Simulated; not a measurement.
# C2H4BFS: Born-Oppenheimer dynamics

What does C2H4BFS do in its first 15 fs at constant energy, with the temperature set to 1500 K?

Computed with an electronic-structure code, Gaussian basis. Level: BLYP/6-31G* with D4 dispersion.

**1. Structure used throughout**

The structure was relaxed beforehand with PBE0-D4 in a triple-zeta def2 set.

9 atoms, charge 0, spin multiplicity 1.

Atoms are counted from 1 here; the program's logs count them from 0.

Bond lengths: C1–C2 1.331 Å, C1–H6 1.081 Å, C1–H7 1.084 Å, C2–F3 1.352 Å, C2–B4 1.543 Å, B4–S5 1.775 Å, B4–H8 1.190 Å, S5–H9 1.343 Å. Angles: C2–C1–H6 119.1°, C2–C1–H7 122.0°, H6–C1–H7 118.9°, C1–C2–F3 118.3°, C1–C2–B4 124.4°, F3–C2–B4 117.3°, C2–B4–S5 118.9°, C2–B4–H8 119.7°, S5–B4–H8 121.4°, B4–S5–H9 97.2°.

**2. The run**

Input file in.yaml:

```yaml
crystal:
  periodic: [false, false, false]
  atoms:
    - {symbol: C, position_ang: [0.639879, 0.281536, 1.576411]}
    - {symbol: C, position_ang: [-0.037237, -0.349111, 0.620357]}
    - {symbol: F, position_ang: [-0.685539, -1.491585, 0.940510]}
    - {symbol: B, position_ang: [-0.135728, 0.135431, -0.841010]}
    - {symbol: S, position_ang: [-1.080680, -0.821901, -1.998980]}
    - {symbol: H, position_ang: [1.162830, 1.196219, 1.333828]}
    - {symbol: H, position_ang: [0.683687, -0.093695, 2.592501]}
    - {symbol: H, position_ang: [0.418640, 1.136329, -1.169709]}
    - {symbol: H, position_ang: [-0.877253, -0.039523, -3.071009]}
basis:
  gaussian: {orbitals: "6-31G*"}
hamiltonian: {xc: {name: BLYP}, dispersion: d4}
md: {timestep: 0.5 fs, n_steps: 30, ensemble: nve, temperature: 1500, initial_velocities: maxwell_boltzmann, seed: 472}
```

On the command line:

```
$ dft run in.yaml --threads 2 --pin off --events-out ev --progress --plain --max-ram 4352MiB
```

Output:

```text
Functional definition: BLYP
  name "BLYP"
  cite "Becke, Phys. Rev. A 38, 3098 (1988) doi:10.1103/PhysRevA.38.3098"
  cite "Lee, Yang & Parr, Phys. Rev. B 37, 785 (1988) doi:10.1103/PhysRevB.37.785"
  parameter beta = 0.0042
  parameter a = 0.04918
  parameter b = 0.132
  parameter c = 0.2533
  parameter d = 0.349
  exchange = b88_x(beta = beta)
  correlation = lyp_c(a = a, b = b, c = c, d = d)
985 factors; their error is unknown
mean field evaluation 1: about -16359.5346 eV, gradient 4.7e1 eV
mean field evaluation 2: about -16350.0532 eV, gradient 6.9e1 eV
mean field evaluation 4: about -16365.2253 eV, gradient 8.0e0 eV
mean field evaluation 8: about -16365.3818 eV, gradient 7.1e-2 eV
mean field evaluation 16: about -16365.3018 eV, gradient 9.1e-5 eV
mean field -16365.30177847 eV, -601.4137475589 hartree, gradient 2.0e-5 eV, S^2 0.000000; 0 other end points of the search recorded, 0 dependent functions left out
the calculation of the forces begins
reference -16365.30207739 eV, -601.4137585439 hartree; 23, 23 occupied and 64, 64 virtual orbitals, 985 factors
md step     0: t =     0.00 fs  T =  1500.0 K  F+E_penalty+E_count = -16365.70404163 eV  E_kin = 1.357230 eV  conserved = -16364.34681164 eV  (29 SCF iters)
these checks for a lower state are left out or cut short: starts, cluster_reference, orbital_swaps, neighbouring_geometries, increment
985 factors; their error is unknown
mean field -16365.28504525 eV, -601.4131326245 hartree, gradient 1.0e-5 eV, S^2 0.000000; 0 other end points of the search recorded, 0 dependent functions left out
the calculation of the forces begins
reference -16365.28534464 eV, -601.4131436267 hartree; 23, 23 occupied and 64, 64 virtual orbitals, 985 factors
md step     1: t =     0.50 fs  T =  1482.7 K  F+E_penalty+E_count = -16365.68706703 eV  E_kin = 1.341552 eV  conserved = -16364.34551474 eV  (32 SCF iters, 3 dispersion substeps)
these checks for a lower state are left out or cut short: starts, cluster_reference, orbital_swaps, neighbouring_geometries, increment
985 factors; their error is unknown
mean field evaluation 32: about -16365.2048 eV, gradient 1.0e-5 eV
mean field -16365.20482799 eV, -601.4101846945 hartree, gradient 1.0e-5 eV, S^2 0.000000; 0 other end points of the search recorded, 0 dependent functions left out
the calculation of the forces begins
reference -16365.20512819 eV, -601.4101957267 hartree; 23, 23 occupied and 64, 64 virtual orbitals, 985 factors
md step     2: t =     1.00 fs  T =  1395.8 K  F+E_penalty+E_count = -16365.60659027 eV  E_kin = 1.262910 eV  conserved = -16364.34367978 eV  (32 SCF iters, 3 dispersion substeps)
[... from here on, the SCF cycles and remarks between the steps are left out ...]
md step     3: t =     1.50 fs  T =  1267.2 K  F+E_penalty+E_count = -16365.48852362 eV  E_kin = 1.146568 eV  conserved = -16364.34195543 eV  (32 SCF iters, 3 dispersion substeps)
md step     4: t =     2.00 fs  T =  1125.0 K  F+E_penalty+E_count = -16365.35854687 eV  E_kin = 1.017904 eV  conserved = -16364.34064257 eV  (32 SCF iters, 3 dispersion substeps)
md step     5: t =     2.50 fs  T =   991.4 K  F+E_penalty+E_count = -16365.23687591 eV  E_kin = 0.897074 eV  conserved = -16364.33980167 eV  (32 SCF iters, 3 dispersion substeps)
md step     6: t =     3.00 fs  T =   881.3 K  F+E_penalty+E_count = -16365.13682312 eV  E_kin = 0.797462 eV  conserved = -16364.33936108 eV  (32 SCF iters, 3 dispersion substeps)
md step     7: t =     3.50 fs  T =   802.7 K  F+E_penalty+E_count = -16365.06553813 eV  E_kin = 0.726323 eV  conserved = -16364.33921485 eV  (33 SCF iters, 3 dispersion substeps)
md step     8: t =     4.00 fs  T =   758.3 K  F+E_penalty+E_count = -16365.02543031 eV  E_kin = 0.686131 eV  conserved = -16364.33929911 eV  (33 SCF iters, 3 dispersion substeps)
md step     9: t =     4.50 fs  T =   746.5 K  F+E_penalty+E_count = -16365.01510543 eV  E_kin = 0.675481 eV  conserved = -16364.33962445 eV  (32 SCF iters, 3 dispersion substeps)
md step    10: t =     5.00 fs  T =   761.5 K  F+E_penalty+E_count = -16365.02930150 eV  E_kin = 0.689043 eV  conserved = -16364.34025892 eV  (32 SCF iters, 3 dispersion substeps)
md step    11: t =     5.50 fs  T =   792.2 K  F+E_penalty+E_count = -16365.05809033 eV  E_kin = 0.716827 eV  conserved = -16364.34126290 eV  (33 SCF iters, 3 dispersion substeps)
md step    12: t =     6.00 fs  T =   822.0 K  F+E_penalty+E_count = -16365.08636130 eV  E_kin = 0.743787 eV  conserved = -16364.34257469 eV  (33 SCF iters, 3 dispersion substeps)
md step    13: t =     6.50 fs  T =   830.5 K  F+E_penalty+E_count = -16365.09531830 eV  E_kin = 0.751460 eV  conserved = -16364.34385866 eV  (33 SCF iters, 3 dispersion substeps)
md step    14: t =     7.00 fs  T =   799.8 K  F+E_penalty+E_count = -16365.06810655 eV  E_kin = 0.723689 eV  conserved = -16364.34441780 eV  (32 SCF iters, 3 dispersion substeps)
md step    15: t =     7.50 fs  T =   725.9 K  F+E_penalty+E_count = -16365.00030124 eV  E_kin = 0.656832 eV  conserved = -16364.34346898 eV  (32 SCF iters, 3 dispersion substeps)
md step    16: t =     8.00 fs  T =   629.3 K  F+E_penalty+E_count = -16364.91044035 eV  E_kin = 0.569431 eV  conserved = -16364.34100937 eV  (32 SCF iters, 3 dispersion substeps)
md step    17: t =     8.50 fs  T =   552.0 K  F+E_penalty+E_count = -16364.83806617 eV  E_kin = 0.499481 eV  conserved = -16364.33858500 eV  (32 SCF iters, 3 dispersion substeps)
md step    18: t =     9.00 fs  T =   532.6 K  F+E_penalty+E_count = -16364.82018314 eV  E_kin = 0.481904 eV  conserved = -16364.33827901 eV  (51 SCF iters, 3 dispersion substeps)
md step    19: t =     9.50 fs  T =   576.3 K  F+E_penalty+E_count = -16364.86181531 eV  E_kin = 0.521490 eV  conserved = -16364.34032531 eV  (33 SCF iters, 3 dispersion substeps)
md step    20: t =    10.00 fs  T =   652.0 K  F+E_penalty+E_count = -16364.93275440 eV  E_kin = 0.589946 eV  conserved = -16364.34280812 eV  (33 SCF iters, 3 dispersion substeps)
md step    21: t =    10.50 fs  T =   718.8 K  F+E_penalty+E_count = -16364.99434405 eV  E_kin = 0.650366 eV  conserved = -16364.34397807 eV  (32 SCF iters, 3 dispersion substeps)
md step    22: t =    11.00 fs  T =   753.5 K  F+E_penalty+E_count = -16365.02544200 eV  E_kin = 0.681758 eV  conserved = -16364.34368374 eV  (32 SCF iters, 3 dispersion substeps)
md step    23: t =    11.50 fs  T =   755.8 K  F+E_penalty+E_count = -16365.02657263 eV  E_kin = 0.683839 eV  conserved = -16364.34273343 eV  (32 SCF iters, 3 dispersion substeps)
md step    24: t =    12.00 fs  T =   737.6 K  F+E_penalty+E_count = -16365.00927920 eV  E_kin = 0.667415 eV  conserved = -16364.34186421 eV  (32 SCF iters, 3 dispersion substeps)
md step    25: t =    12.50 fs  T =   711.6 K  F+E_penalty+E_count = -16364.98520959 eV  E_kin = 0.643855 eV  conserved = -16364.34135472 eV  (32 SCF iters, 3 dispersion substeps)
md step    26: t =    13.00 fs  T =   685.5 K  F+E_penalty+E_count = -16364.96138228 eV  E_kin = 0.620243 eV  conserved = -16364.34113970 eV  (32 SCF iters, 3 dispersion substeps)
md step    27: t =    13.50 fs  T =   662.7 K  F+E_penalty+E_count = -16364.94066474 eV  E_kin = 0.599633 eV  conserved = -16364.34103199 eV  (34 SCF iters, 3 dispersion substeps)
md step    28: t =    14.00 fs  T =   644.8 K  F+E_penalty+E_count = -16364.92430958 eV  E_kin = 0.583419 eV  conserved = -16364.34089015 eV  (33 SCF iters, 3 dispersion substeps)
md step    29: t =    14.50 fs  T =   633.6 K  F+E_penalty+E_count = -16364.91401311 eV  E_kin = 0.573323 eV  conserved = -16364.34069022 eV  (34 SCF iters, 3 dispersion substeps)
these checks for a lower state are left out or cut short: starts, cluster_reference, orbital_swaps, neighbouring_geometries, increment
985 factors; their error is unknown
mean field -16364.51442575 eV, -601.3848128800 hartree, gradient 1.0e-5 eV, S^2 0.000000; 0 other end points of the search recorded, 0 dependent functions left out
the calculation of the forces begins
reference -16364.51473059 eV, -601.3848240827 hartree; 23, 23 occupied and 64, 64 virtual orbitals, 985 factors
985 factors; their error is unknown
mean field evaluation 256: about -16364.5142 eV, gradient 3.1e-1 eV
mean field -16364.51442575 eV, -601.3848128800 hartree, gradient 1.0e-5 eV, S^2 0.000000; 1 other end points of the search recorded, 0 dependent functions left out
the calculation of the forces begins
reference -16364.51473059 eV, -601.3848240827 hartree; 23, 23 occupied and 64, 64 virtual orbitals, 985 factors
md step    30: t =    15.00 fs  T =   631.9 K  F+E_penalty+E_count = -16364.91231891 eV  E_kin = 0.571799 eV  conserved = -16364.34051944 eV  (52 SCF iters, 3 dispersion substeps)
Total energy: -16364.91262375 eV, -601.3994463868 hartree
Atom 0 at     0.539433     0.263441     1.555180 Å, force     0.672820     0.235675     3.753287 eV/Å
Atom 1 at    -0.022068    -0.355210     0.537882 Å, force    -0.409381    -1.208275    -0.271462 eV/Å
Atom 2 at    -0.663211    -1.537843     1.019646 Å, force    -0.175230     0.780418    -1.730840 eV/Å
Atom 3 at     0.004297     0.241684    -0.925167 Å, force    -0.604905    -1.017103    -0.211964 eV/Å
Atom 4 at    -1.094246    -0.813108    -1.975610 Å, force    -0.045040     0.667031    -0.544916 eV/Å
Atom 5 at     1.232690     1.097701     1.378405 Å, force    -0.335622     0.029478     0.442776 eV/Å
Atom 6 at     0.298046    -0.190706     2.670279 Å, force     0.975042     1.381512    -2.642455 eV/Å
Atom 7 at     0.684292     1.226755    -1.230364 Å, force    -0.634164    -0.724230     0.230504 eV/Å
Atom 8 at    -1.302005    -0.193438    -3.229295 Å, force     0.556480    -0.144505     0.975070 eV/Å
Dipole moment:     0.176909     0.375456    -0.103141 e Å
```

It took 45 s on 2 threads of Arm Neoverse V1, shared host; peak memory 0.48 GiB.

**3. Frames and traces**

Every 2 steps, with energies from the start:

```
time (fs)  T (K)  potential (meV)  conserved (meV)  C1–H7 (Å)
      0.0   1500              0.0             0.00      1.084
      1.0   1396             97.5             3.13      1.159
      2.0   1125            345.5             6.17      1.216
      3.0    881            567.2             7.45      1.243
      4.0    758            678.6             7.51      1.237
      5.0    762            674.7             6.55      1.198
      6.0    822            617.7             4.24      1.134
      7.0    800            635.9             2.39      1.060
      8.0    629            793.6             5.80      1.000
      9.0    533            883.9             8.53      0.984
     10.0    652            771.3             4.00      1.020
     11.0    753            678.6             3.13      1.089
     12.0    738            694.8             4.95      1.160
     13.0    685            742.7             5.67      1.214
     14.0    645            779.7             5.92      1.237
     15.0    632            791.7             6.29      1.228
```

Positions (Å) and forces (eV/Å) at 15.0 fs:

```xyz
9

C     0.539    0.263    1.555    0.673    0.236    3.753
C    -0.022   -0.355    0.538   -0.409   -1.208   -0.271
F    -0.663   -1.538    1.020   -0.175    0.780   -1.731
B     0.004    0.242   -0.925   -0.605   -1.017   -0.212
S    -1.094   -0.813   -1.976   -0.045    0.667   -0.545
H     1.233    1.098    1.378   -0.336    0.029    0.443
H     0.298   -0.191    2.670    0.975    1.382   -2.642
H     0.684    1.227   -1.230   -0.634   -0.724    0.231
H    -1.302   -0.193   -3.229    0.556   -0.145    0.975
```

**4. What came out**

```
                              quantity                          value
                                length             30 steps of 0.5 fs
     temperature, first and last frame                    1500, 632 K
              temperature, second half  mean 663 K, from 533 to 756 K
                swing of the potential                        884 meV
largest change of the conserved energy                       8.53 meV
                        range of C1–H7               0.984 to 1.244 Å
```

In words: From 1500 K at the start the temperature swings between 533 and 1500 K: with 9 atoms it has no steady value yet; starting near a minimum, about half of the kinetic energy flows into the potential. The conserved energy moves by 8.53 meV, 1.0 % of the potential's swing, so the step is short enough for this stretch. C1–H7 swings most, by 0.26 Å; no bond breaks. A run of 15 fs gives no averages.
